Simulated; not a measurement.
# TiOs3 (Pm-3m): cell relaxations under several functionals

A script is to give cell relaxations under several functionals; the system is TiOs3 (Pm-3m).

Program: an electronic-structure code, driven from Python. The levels of theory stand in the script. These are calculated values, not measurements.

## 1. The structure

It takes space group Pm-3m (No. 221, cubic). The conventional cell has a = 3.888 Å, b = 3.888 Å, c = 3.888 Å, α = 90.00°, β = 90.00°, γ = 90.00°. Around Ti (site symmetry m-3m) lie 12 Os at 2.75 Å. Around Os (site symmetry 4/mmm) lie 4 Ti at 2.75 Å and 8 Os at 2.75 Å.

The script holds or builds the structure itself.

## 2. The script

The input, run_lattice.py:

```python
"""Relaxed cell of TiOs3 under several functionals."""

import dft as az
from ase import Atoms
import numpy as np

config = {
    "cutoff": 450,
    "kmesh": (7, 7, 7),
    "occupations": "cold",
    "sigma": 0.1,
    "scf_tol": 1e-10,
}

def edges_and_angles(cell):
    cell = np.asarray(cell)
    a, b, c = np.linalg.norm(cell, axis=1)
    cosines = cell[1] @ cell[2] / (b * c), cell[0] @ cell[2] / (a * c), cell[0] @ cell[1] / (a * b)
    return (a, b, c, *np.degrees(np.arccos(cosines)))

atoms = Atoms(
    ["Ti", "Os", "Os", "Os"],
    scaled_positions=[
        [0.0, 0.0, 0.0],
        [0.5, 0.5, 0.0],
        [0.5, 0.0, 0.5],
        [0.0, 0.5, 0.5],
    ],
    cell=[
        [3.887734, 0.0, 0.0],
        [0.0, 3.887734, 0.0],
        [0.0, 0.0, 3.887734],
    ],
    pbc=True,
)
system = az.Crystal.from_ase(atoms)

calc = (
    system.calculation()
    .basis(config["cutoff"])
    .kpoints(mesh=config["kmesh"])
    .occupations(config["occupations"], width=config["sigma"])  # smearing steadies the SCF of a metal
    .scf(tolerance=config["scf_tol"])
    .relax(cell=True)  # relax until the tolerances are met
)

levels = [("r2scan", "none"), ("pbe", "none"), ("r2scan", "rvv10"), ("r2scan", "d4")]
print("level            a       b       c    alpha   beta  gamma  V/atom  steps")
for name, dispersion in levels:
    seen = []
    run = calc.functional(name, dispersion=dispersion).session().plan()
    done = run.execute(on_event=lambda e: seen.append(e) if e["event"] == "relax_step" else None)
    cell = done.lattice.cell_ang
    label = name if dispersion == "none" else f"{name}+{dispersion}"
    print("{:13s} {:7.4f} {:7.4f} {:7.4f} {:6.2f} {:6.2f} {:6.2f}".format(label, *edges_and_angles(cell)), f"{abs(np.linalg.det(cell)) / len(done.lattice.sites):7.3f} {len(seen):5d}")
```

## 3. The input behind the calls

The package turns the script's settings into the engine's input (first run):

```yaml
crystal:
  lattice:
    - [3.887734, 0.0, 0.0]
    - [0.0, 3.887734, 0.0]
    - [0.0, 0.0, 3.887734]
  atoms:
    - { symbol: Ti, position: [0.0, 0.0, 0.0] }
    - { symbol: Os, position: [0.5, 0.5, 0.0] }
    - { symbol: Os, position: [0.5, 0.0, 0.5] }
    - { symbol: Os, position: [0.0, 0.5, 0.5] }
basis:
  ecutwfc: 450.0
kpoints:
  mp_grid:
    grid: [7, 7, 7]
hamiltonian:
  xc: r2scan
  dispersion: none
scf:
  convergence:
    dr2_threshold: 1.0e-10
  occupations:
    method: cold
    width: 0.1
relax:
  cell: {}
```

## 4. Running it

Command:

```bash
python run_lattice.py
```

Standard output:

```text
level            a       b       c    alpha   beta  gamma  V/atom  steps
DeckWarning: basis.ecutwfc = 450 eV is below the records' recommended 500 eV, and the density's cutoff is lower with it unless basis.ecutrho_ratio is high enough to keep the records' density cutoff: compare with a run at a higher cutoff
r2scan         3.8603  3.8603  3.8603  90.00  90.00  90.00  14.382     5
pbe            3.8823  3.8823  3.8823  90.00  90.00  90.00  14.629     4
r2scan+rvv10   3.8504  3.8504  3.8504  90.00  90.00  90.00  14.271     5
r2scan+d4      3.8532  3.8532  3.8532  90.00  90.00  90.00  14.302     5
```

(Warnings from the package without file and line.)

Wall time 85 s (1 thread of AMD EPYC 7R43 (Zen 3), shared host); peak memory 0.66 GiB.

A comment line of the script is reworded here; the code is as run.

## 5. The engine's runs

The 4 runs, in the order started:

```csv
run,functional,dispersion,energy (eV/atom),final volume (Å³/atom),pressure (GPa),SCF cycles in all,CPU time (s)
1,r2scan,none,-9174.4500,14.38,0.02,43,20
2,pbe,none,-9163.4469,14.63,-0.02,26,6.8
3,r2scan,rvv10,-9172.1499,14.27,0.05,45,35
4,r2scan,d4,-9174.6335,14.30,0.04,43,21
```

Energies are free energies F = E - TS of the smeared occupations. Totals under unlike functionals or potentials can't be compared directly.

## 6. How the relaxation of run 1 went

Relaxation path:

| step | E - E(step 1) (eV/cell) | largest force component (eV/Å) | pressure (GPa) | volume (Å³) |
| --- | --- | --- | --- | --- |
| 1 | 0.0000 | 0.0000 | -6.60 | 58.76 |
| 2 | 0.0763 | 0.0000 | 14.92 | 55.18 |
| 3 | -0.0267 | 0.0000 | -0.49 | 57.62 |
| 4 | -0.0269 | 0.0000 | 0.02 | 57.53 |
| 5 | -0.0258 | 0.0000 | 0.02 | 57.53 |

Step 1 is the start. Step 5 repeats the geometry before it on a plane-wave basis chosen anew for that cell, so its energy need not be comparable with the rows above. Step 2 was tried and not accepted. The cutoff lies under the recommended one, as the log warns, so the cell and pressures carry a basis error.

|  | before | after | change |
| --- | --- | --- | --- |
| a (Å) | 3.888 | 3.860 | -0.7 % |
| b (Å) | 3.888 | 3.860 | -0.7 % |
| c (Å) | 3.888 | 3.860 | -0.7 % |
| volume (Å³/atom) | 14.69 | 14.38 | -2.1 % |
| shortest distance (Å) | 2.749 | 2.730 | -0.7 % |
| space group (0.01 Å) | Pm-3m | Pm-3m | same |

The run keeps the 48 symmetry operations of the start, so it could not have lowered the symmetry.

## 7. Path of the relaxation of run 4

Step by step:

| step | E - E(step 1) (eV/cell) | largest force component (eV/Å) | pressure (GPa) | volume (Å³) |
| --- | --- | --- | --- | --- |
| 1 | 0.0000 | 0.0000 | -8.33 | 58.76 |
| 2 | 0.1276 | 0.0000 | 19.71 | 54.27 |
| 3 | -0.0420 | 0.0000 | -0.78 | 57.35 |
| 4 | -0.0424 | 0.0000 | 0.04 | 57.21 |
| 5 | -0.0411 | 0.0000 | 0.04 | 57.21 |

Step 1 is the start. Step 5 repeats the geometry before it on a plane-wave basis chosen anew for that cell, so its energy need not be comparable with the rows above. Step 2 was tried and not accepted. The cutoff lies under the recommended one, as the log warns, so the cell and pressures carry a basis error.

|  | before | after | change |
| --- | --- | --- | --- |
| a (Å) | 3.888 | 3.853 | -0.9 % |
| b (Å) | 3.888 | 3.853 | -0.9 % |
| c (Å) | 3.888 | 3.853 | -0.9 % |
| volume (Å³/atom) | 14.69 | 14.30 | -2.6 % |
| shortest distance (Å) | 2.749 | 2.725 | -0.9 % |
| space group (0.01 Å) | Pm-3m | Pm-3m | same |

The run keeps the 48 symmetry operations of the start, so it could not have lowered the symmetry.

## 8. What came out

| quantity | value |
| --- | --- |
| runs compared | 4 |
| TiOs3 (run 1): relaxed volume, space group | 14.38 Å³/atom, Pm-3m |
| TiOs3 (run 2): relaxed volume, space group | 14.63 Å³/atom, Pm-3m |
| TiOs3 (run 3): relaxed volume, space group | 14.27 Å³/atom, Pm-3m |
| TiOs3 (run 4): relaxed volume, space group | 14.30 Å³/atom, Pm-3m |

In words: Runs 1, 3, 4: each has a cutoff under the recommended one, so what rests on them isn't a property of the system. From smallest to largest: r2SCAN+RVV10 (14.27 Å³ an atom, -2.9 % against the start), r2SCAN+D4 (14.30 Å³ an atom, -2.6 % against the start), r2SCAN (14.38 Å³ an atom, -2.1 % against the start) and PBE (14.63 Å³ an atom, -0.4 % against the start). The spread is 2.5 % in volume. The cutoff lies under the one recommended for these potentials in some of the runs. Forces vanish by symmetry, so the ions can't move, and the end may be a saddle. The mesh is modest for a metal, so energies can be off by several to tens of meV an atom and pressures by half a GPa or more; differences at equal mesh fare better. Spin-orbit coupling, which matters for elements this heavy, is left out. This cell is a computed structure, which may not be the phase found in nature.
